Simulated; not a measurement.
# ClH₃Se₃Si: single points with varied inputs, part 2 of 2

Gaussian basis; the settings change from run to run. Earlier steps stand in the parts before.

**6. wB97M-V/aug-pcseg-2**

This run has charge +1, multiplicity 2.

Contents of in.yaml:

```yaml
crystal:
  periodic: [false, false, false]
  atoms:
    - {symbol: Cl, position_ang: [-1.174727, 0.810556, 1.880370]}
    - {symbol: Si, position_ang: [-0.119851, -0.043764, 0.339536]}
    - {symbol: Se, position_ang: [1.978958, -0.640149, 0.938802]}
    - {symbol: Se, position_ang: [0.096104, 1.413112, -1.380232]}
    - {symbol: Se, position_ang: [-1.285883, -1.929157, -0.128733]}
    - {symbol: H, position_ang: [2.433788, 0.757173, 1.016665]}
    - {symbol: H, position_ang: [-1.337706, 1.741314, -1.375211]}
    - {symbol: H, position_ang: [-0.498483, -2.166084, -1.347098]}
basis:
  gaussian: {orbitals: aug-pcseg-2}
total_charge: 1
magnetization: {spin_polarized: true, initial_magnetization: 1}
hamiltonian: {xc: {name: wB97M-V}}
output: {forces: true}
```

Launch:

```bash
$ dft run in.yaml --threads 4 --pin off --events-out ev --progress --plain --max-ram 11315MiB
```

Output (excerpt; [...] marks lines left out):

```text
Functional definition: wB97M-V
  name "wB97M-V"
  cite "Mardirossian & Head-Gordon, J. Chem. Phys. 144, 214110 (2016) doi:10.1063/1.4952647"
  cite "Becke, J. Chem. Phys. 107, 8554 (1997) doi:10.1063/1.475007"
  cite "Vydrov & Van Voorhis, J. Chem. Phys. 133, 244103 (2010) doi:10.1063/1.3521275"
  # Of w^i u^j: cxij and so on, Table III.
[...]
  gx(w, u) = 1 - cx + cx01*u + cx10*w
  gss(w, u) = css00 + css04*u^4 + css10*w + css20*w^2 + css43*w^4*u^3
  gos(w, u) = cos00 + cos10*w + (cos20 + cos21*u)*w^2 + (cos60 + cos61*u)*w^6
[...]
      + integral(e_c_pw_mod_opposite_spin*gos(b97_w_opposite, b97_u_opposite)) + vv10(b, c)
2191 factors; their error is unknown
618 factors; integrals over basis functions are off by at most 2.6e-5 eV
[...]
mean field -216484.28565213 eV, -7955.6507593965 hartree, gradient 8.4e-6 eV, S^2 0.765640; 4 other end points of the search recorded, 0 dependent functions left out
[...]
reference -216484.28573582 eV, -7955.6507624720 hartree; 68, 67 occupied and 278, 279 virtual orbitals, 2191 factors
Total energy: -216484.28573582 eV, -7955.6507624720 hartree
Atom 0 at    -1.174727     0.810556     1.880370 Å, force     0.120373    -0.288134    -0.536038 eV/Å
Atom 1 at    -0.119851    -0.043764     0.339536 Å, force     0.855210     0.932472     1.608084 eV/Å
Atom 2 at     1.978958    -0.640149     0.938802 Å, force    -0.232039    -0.184754    -0.120688 eV/Å
Atom 3 at     0.096104     1.413112    -1.380232 Å, force    -0.388609    -0.295466    -0.256138 eV/Å
Atom 4 at    -1.285883    -1.929157    -0.128733 Å, force    -0.307969    -0.059440    -0.555729 eV/Å
Atom 5 at     2.433788     0.757173     1.016665 Å, force    -0.138451    -0.000844    -0.123288 eV/Å
Atom 6 at    -1.337706     1.741314    -1.375211 Å, force    -0.011004     0.060991    -0.017954 eV/Å
Atom 7 at    -0.498483    -2.166084    -1.347098 Å, force     0.102491    -0.164824     0.001750 eV/Å
Dipole moment:    -0.289891    -0.137544    -0.490247 e Å
```

Run time: 5.2 min. Hardware: 4 threads of AMD EPYC 7R43, shared host; peak memory 3.5 GiB.

Largest force 2.046 eV/Å, ⟨S²⟩ 0.766.

**7. B2PLYP/6-31G***

Options: charge -1, multiplicity 2, density fitting with def2-universal-jkfit, high accuracy.

Changes to in.yaml since step 6:

```diff
@@ -12,6 +12,7 @@
 basis:
-  gaussian: {orbitals: aug-pcseg-2}
-total_charge: 1
+  gaussian: {orbitals: "6-31G*", fitting: {mean_field: def2-universal-jkfit}}
+total_charge: -1
 magnetization: {spin_polarized: true, initial_magnetization: 1}
-hamiltonian: {xc: {name: wB97M-V}}
+hamiltonian: {xc: {name: B2PLYP}}
+accuracy: high
 output: {forces: true}
```

Same command.

Output (excerpt; [...] marks lines left out):

```text
Functional definition: B2PLYP
  name "B2PLYP"
  cite "Grimme, J. Chem. Phys. 124, 034108 (2006) doi:10.1063/1.2148954"
  cite "Becke, Phys. Rev. A 38, 3098 (1988) doi:10.1103/PhysRevA.38.3098"
  cite "Lee, Yang & Parr, Phys. Rev. B 37, 785 (1988) doi:10.1103/PhysRevB.37.785"
[...]
1108 factors; integrals over basis functions are off by at most 7.7e-2 eV
[...]
mean field -216427.88808571 eV, -7953.5781870582 hartree, gradient 8.3e-8 eV, S^2 0.756445; 4 other end points of the search recorded, 0 dependent functions left out
37 core orbitals not correlated: weight in the atoms' cores, before any rotation towards them, 1.000 or more for the frozen orbitals, at most 0.000 for the correlated occupied ones
reference -216427.88811322 eV, -7953.5781880694 hartree; 32, 31 occupied and 80, 81 virtual orbitals, 1108 factors
second order -33.40541435 eV of doubles, -0.00000000 eV of singles
[...]
Total energy: -216436.90757510 eV, -7953.9096471797 hartree
Atom 0 at    -1.174727     0.810556     1.880370 Å, force    -1.279194     0.870374     1.906021 eV/Å
Atom 1 at    -0.119851    -0.043764     0.339536 Å, force    -0.018371    -0.180299    -0.262044 eV/Å
Atom 2 at     1.978958    -0.640149     0.938802 Å, force     2.069802    -0.944492     0.710749 eV/Å
Atom 3 at     0.096104     1.413112    -1.380232 Å, force     0.812263     2.076468    -2.315341 eV/Å
Atom 4 at    -1.285883    -1.929157    -0.128733 Å, force    -1.556026    -2.134799     0.087788 eV/Å
Atom 5 at     2.433788     0.757173     1.016665 Å, force    -0.032923     0.268511    -0.075133 eV/Å
Atom 6 at    -1.337706     1.741314    -1.375211 Å, force    -0.245249    -0.106765     0.153008 eV/Å
Atom 7 at    -0.498483    -2.166084    -1.347098 Å, force     0.249697     0.151001    -0.205048 eV/Å
Dipole moment:     0.062921     0.029164    -0.084187 e Å
```

It took 41 s on 4 threads of AMD EPYC 7R43, shared host; peak memory 1.1 GiB.

Largest force 3.214 eV/Å, ⟨S²⟩ 0.756.

**8. wB97X/aug-cc-pVTZ**

This run has charge +1, multiplicity 2, density fitting with def2-universal-jkfit, relativity set to none, high accuracy.

Changes to in.yaml since step 7:

```diff
@@ -12,7 +12,6 @@
 basis:
-  gaussian: {orbitals: "6-31G*", fitting: {mean_field: def2-universal-jkfit}}
-total_charge: -1
+  gaussian: {orbitals: aug-cc-pVTZ, fitting: {mean_field: def2-universal-jkfit}}
+total_charge: 1
 magnetization: {spin_polarized: true, initial_magnetization: 1}
-hamiltonian: {xc: {name: B2PLYP}}
+hamiltonian: {xc: {name: wB97X}, pseudopotentials: {relativity: none}}
 accuracy: high
-output: {forces: true}
```

Launched as before.

Output (excerpt; [...] marks lines left out):

```text
Functional definition: wB97X
  name "wB97X"
  cite "Chai & Head-Gordon, J. Chem. Phys. 128, 084106 (2008) doi:10.1063/1.2834918"
  cite "Becke, J. Chem. Phys. 107, 8554 (1997) doi:10.1063/1.475007"
[...]
  # The coefficients of nought are those of the uniform gas.
[...]
      + exact_x_lr(omega)
[...]
      + integral(e_c_pw_opposite_spin*poly(b97_u_opposite, 1, cos1, cos2, cos3, cos4))
1108 factors; integrals over basis functions are off by at most 1.1e0 eV
1108 factors; integrals over basis functions are off by at most 1.1e-3 eV
[...]
mean field -216499.78313959 eV, -7956.2202815564 hartree, gradient 2.6e-8 eV, S^2 0.771240; 4 other end points of the search recorded, 0 dependent functions left out
reference -216499.78313263 eV, -7956.2202813004 hartree; 68, 67 occupied and 278, 279 virtual orbitals, 1108 factors
Total energy: -216499.78313263 eV, -7956.2202813004 hartree
```

Run time: 6.5 min. Hardware: 4 threads of AMD EPYC 7R43, shared host; peak memory 4.4 GiB.

⟨S²⟩ 0.771.

**9. PBE0-DH/pcseg-2**

This run has unrestricted orbitals, finite nuclei, high accuracy.

Changes to in.yaml since step 8:

```diff
@@ -12,6 +12,6 @@
 basis:
-  gaussian: {orbitals: aug-cc-pVTZ, fitting: {mean_field: def2-universal-jkfit}}
-total_charge: 1
-magnetization: {spin_polarized: true, initial_magnetization: 1}
-hamiltonian: {xc: {name: wB97X}, pseudopotentials: {relativity: none}}
+  gaussian: {orbitals: pcseg-2, nuclear_model: gaussian}
+magnetization: {spin_polarized: true, initial_magnetization: 0}
+hamiltonian: {xc: {name: PBE0-DH}}
 accuracy: high
+output: {forces: true}
```

The command is unchanged.

Output (excerpt; [...] marks lines left out):

```text
Functional definition: PBE0-DH
  name "PBE0-DH"
  cite "Brémond & Adamo, J. Chem. Phys. 135, 024106 (2011) doi:10.1063/1.3604569"
  cite "Perdew, Burke & Ernzerhof, Phys. Rev. Lett. 77, 3865 (1996) doi:10.1103/PhysRevLett.77.3865"
[...]
4009 factors; integrals over basis functions are off by at most 4.1e-8 eV
[...]
mean field -216461.11729980 eV, -7954.7993381526 hartree, gradient 3.2e-8 eV, S^2 0.000000; 0 other end points of the search recorded, 0 dependent functions left out
37 core orbitals not correlated: weight in the atoms' cores, before any rotation towards them, 1.000 or more for the frozen orbitals, at most 0.000 for the correlated occupied ones
reference -216461.11730170 eV, -7954.7993382225 hartree; 31, 31 occupied and 171, 171 virtual orbitals, 4009 factors
second order -32.01284124 eV of doubles, -0.00000000 eV of singles
[...]
Total energy: -216465.11890686 eV, -7954.9463944996 hartree
Atom 0 at    -1.174727     0.810556     1.880370 Å, force     0.116280    -0.081314    -0.162701 eV/Å
Atom 1 at    -0.119851    -0.043764     0.339536 Å, force    -0.043561     0.014649     0.080960 eV/Å
Atom 2 at     1.978958    -0.640149     0.938802 Å, force    -0.075588     0.197275    -0.026413 eV/Å
Atom 3 at     0.096104     1.413112    -1.380232 Å, force    -0.177700    -0.049405     0.108261 eV/Å
Atom 4 at    -1.285883    -1.929157    -0.128733 Å, force     0.160137     0.089453    -0.118131 eV/Å
Atom 5 at     2.433788     0.757173     1.016665 Å, force    -0.051630    -0.156355    -0.011303 eV/Å
Atom 6 at    -1.337706     1.741314    -1.375211 Å, force     0.161552    -0.035247    -0.004716 eV/Å
Atom 7 at    -0.498483    -2.166084    -1.347098 Å, force    -0.089489     0.020944     0.134043 eV/Å
Dipole moment:     0.061555     0.063412    -0.235217 e Å
```

Run time: 2.1 min. Hardware: 4 threads of AMD EPYC 7R43, shared host; peak memory 3.2 GiB.

Largest force 0.218 eV/Å, dipole 1.21 D, ⟨S²⟩ 0.000.

**10. B2PLYP/STO-3G**

Options: finite nuclei, high accuracy.

Changes to in.yaml since step 9:

```diff
@@ -12,6 +12,4 @@
 basis:
-  gaussian: {orbitals: pcseg-2, nuclear_model: gaussian}
-magnetization: {spin_polarized: true, initial_magnetization: 0}
-hamiltonian: {xc: {name: PBE0-DH}}
+  gaussian: {orbitals: STO-3G, nuclear_model: gaussian}
+hamiltonian: {xc: {name: B2PLYP}}
 accuracy: high
-output: {forces: true}
```

Same command.

Output (excerpt; [...] marks lines left out):

```text
Functional definition: B2PLYP
  name "B2PLYP"
  cite "Grimme, J. Chem. Phys. 124, 034108 (2006) doi:10.1063/1.2148954"
  cite "Becke, Phys. Rev. A 38, 3098 (1988) doi:10.1103/PhysRevA.38.3098"
  cite "Lee, Yang & Parr, Phys. Rev. B 37, 785 (1988) doi:10.1103/PhysRevB.37.785"
[...]
1224 factors; integrals over basis functions are off by at most 4.3e-9 eV
[...]
mean field -214059.51077203 eV, -7866.5419261245 hartree, gradient 7.1e-8 eV, S^2 0.000000; 0 other end points of the search recorded, 0 dependent functions left out
37 core orbitals not correlated: weight in the atoms' cores, before any rotation towards them, 0.999 or more for the frozen orbitals, at most 0.000 for the correlated occupied ones
reference -214059.51079735 eV, -7866.5419270551 hartree; 31, 31 occupied and 7, 7 virtual orbitals, 1224 factors
second order -3.46307699 eV of doubles, -0.00000000 eV of singles
Total energy: -214060.44582814 eV, -7866.5762888028 hartree
```

Wall time 2.8 s (4 threads of AMD EPYC 7R43, shared host).

**11. All runs side by side**

```tsv
level	charge	multiplicity	geometry	functions	energy (eV)	time
rPW86-PBE/cc-pVDZ	0	1	relaxed	132	-216570.571	5.5 s
r2SCANh/aug-cc-pVDZ	0	1	relaxed	189	-216497.357	7.5 s
r2SCAN50/def2-SVP	0	1	relaxed	147	-216468.225	3.9 s
r2SCAN/6-31G*	0	1	scaled	149	-216467.450	4.8 s
wB97M-V/aug-pcseg-2	1	2	relaxed	346	-216484.286	5.2 min
B2PLYP/6-31G*	-1	2	relaxed	149	-216436.908	41 s
wB97X/aug-cc-pVTZ	1	2	relaxed	346	-216499.783	6.5 min
PBE0-DH/pcseg-2	0	1	relaxed	239	-216465.119	2.1 min
B2PLYP/STO-3G	0	1	relaxed	75	-214060.446	2.8 s
```

**12. Results**

What follows sums up all 2 parts.

| quantity | value |
| --- | --- |
| runs | 9 |
| quickest | B2PLYP/STO-3G, 2.8 s |
| slowest | wB97X/aug-cc-pVTZ, 6.5 min |
| spread of total energies, same state and geometry | 2510.1 eV |
| dipole, same state and geometry | 1.14 to 1.27 D |

wB97X/aug-cc-pVTZ took 141 times as long as B2PLYP/STO-3G. The jobs differ in tasks and options as well as level. The totals spread over 2510 eV; they can't be compared across methods or bases. At the PBE0-D4/def2-TZVP geometry and in the same state, the sound runs without point charges leave forces up to 1.14 eV/Å (rPW86-PBE/cc-pVDZ), against 4.0 eV/Å where the atoms were moved. At that geometry and state the dipole changes by 12 % between the lowest and highest value.
